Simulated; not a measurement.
# InP: a line through an energy map

Aim: follow the energy of InP (P6_3mc, No. 186; 4 atoms in the cell) along one coordinate, shift of P3 along [0 0 1], with the other held at volume per atom at fixed shape = 22.41 Å³.

Computed with an electronic-structure code (DFT LDA, scalar-relativistic, plane waves, PAW, unless a step's input says otherwise).

16 further runs of the same task are left out: 16 set aside as unsound or not needed.

## (1) The system as given

Symmetry: P6_3mc, No. 186, hexagonal system. Conventional cell: a = 4.111 Å, b = 4.111 Å, c = 6.754 Å, α = 90.00°, β = 90.00°, γ = 120.00°. In (site symmetry 3m) has 4 P at 2.52 to 2.53 Å as nearest neighbours. P (site symmetry 3m) is surrounded by 4 In at 2.52 to 2.53 Å.

As a file:

```
In P
1.0
     4.11094    0.00000    0.00000
    -2.05547    3.56018    0.00000
     0.00000    0.00000    6.75437
In P
2 2
Direct
  0.66667 0.33333 0.50033
  0.33333 0.66667 0.00033
  0.66667 0.33333 0.87467
  0.33333 0.66667 0.37467
```

It goes back to an entry of the Materials Project, which need not be the stable form.

It is the result of an earlier relaxation at this level (volume 24.71 Å³/atom; gap on the mesh: 0.64 eV).

## (2) What is varied

Atoms count from 1 in the order of the input.

The energy is mapped over a free internal coordinate and the cell.

- shift of P3 along [0 0 1], its symmetry partners moved as symmetry demands (measured in the relaxed cell): 7 values from −0.15 to 0.15 Å
- volume per atom at fixed shape: 7 values from 21.25 to 28.17 Å³

Nothing else is relaxed (all other coordinates fixed). Energies count from the relaxed crystal. Points are written as (first, second).

## (3) Grid point (−0.10 Å, 22.41 Å³)

The input, input.yaml:

```yaml
crystal:
  lattice:
    - [3.9788402833, 0.0, 0.0]
    - [-1.9894201416, 3.4457767629, 0.0]
    - [0.0, 0.0, 6.5373247747]
  atoms:
    - { symbol: In, position: [0.6666666667, 0.3333333333, 0.5003281231] }
    - { symbol: In, position: [0.3333333333, 0.6666666667, 0.0003281231] }
    - { symbol: P, position: [0.6666666667, 0.3333333333, 0.8598676424] }
    - { symbol: P, position: [0.3333333333, 0.6666666667, 0.3598676424] }
basis:
  ecutwfc: 420
kpoints:
  mp_grid: { grid: [9, 9, 4] }
hamiltonian:
  xc: lda
  pseudopotentials: { kind: paw, paw: { folder: soft_1 } }
scf:
  occupations: { method: gaussian, width: 0.05 }
output:
  forces: true
  stress: true
  eigenvalues: true
```

On the command line:

```console
> dft run input.yaml --threads 1 --pin off --max-ram 2048MiB --backend cpu --events-out ev --progress --plain --runs-dir out
```

The session goes on with these runs: the other points of the line.

What does the calculation give? Wanted: for each run, shift of P3 along [0 0 1], its symmetry partners moved as symmetry demands; energy; slope; pressure; largest force on an atom.

As calculated:

| shift of P3 along [0 0 1], its symmetry partners moved as symmetry demands (measured in the relaxed cell) (Å) | step | energy (meV/atom) | slope (meV/atom per Å) | pressure (GPa) | band gap on the k-mesh (eV) | largest force on an atom (eV/Å) |
| --- | --- | --- | --- | --- | --- | --- |
| −0.15 | – | 121 | −951 | 9.42 | 1.04 | 1.96 |
| −0.10 | 3 | 83 | −574 | 8.95 | 1.08 | 1.19 |
| −0.05 | 4 | 63 | −254 | 8.72 | 1.13 | 0.53 |
| 0.00 | 5 | 57 | 16 | 8.70 | 1.18 | 0.03 |
| 0.05 | 6 | 64 | 241 | 8.84 | 1.24 | 0.50 |
| 0.10 | – | 80 | 424 | 9.12 | 1.09 | 0.88 |
| 0.15 | 7 | 105 | 569 | 9.50 | 0.95 | 1.18 |

Energies count from the relaxed crystal. Rows without a step come from runs not printed here or follow by symmetry. Slopes come from the forces (and the stress, where the cell changes), not from differences of energies.

Along the line the energy is lowest at 0.00 Å, 57 meV/atom from the zero. A fit to energies and slopes at the lowest point and its two neighbours puts the minimum at −0.003 Å, with a curvature of about 5000 meV/atom per Å². The highest point computed, at −0.15 Å, lies 64 meV/atom above the lowest. This is one cut through a surface in two coordinates; the map's lowest point lies off it. With the other coordinates free, the energies away from the reference would be the same or lower. The gap on the mesh closes on part of the grid.

The gaps are Kohn-Sham values of a semilocal functional, not quasiparticle or optical gaps. Such gaps usually fall short of the measured ones.

Cost: 7 timed runs behind this (inputs of 4 atoms) took 6.3 s to 6 min of wall time each (median 7.8 s), on one thread of AMD EPYC 7R43 (Zen 3). Of these: LDA single point (5 runs), 6.3 to 10 s each; LDA cell relaxation, 68 s. The times give a sense of scale, and aren't a controlled comparison. The hosts were shared, so the times are rough. The program was a development build.
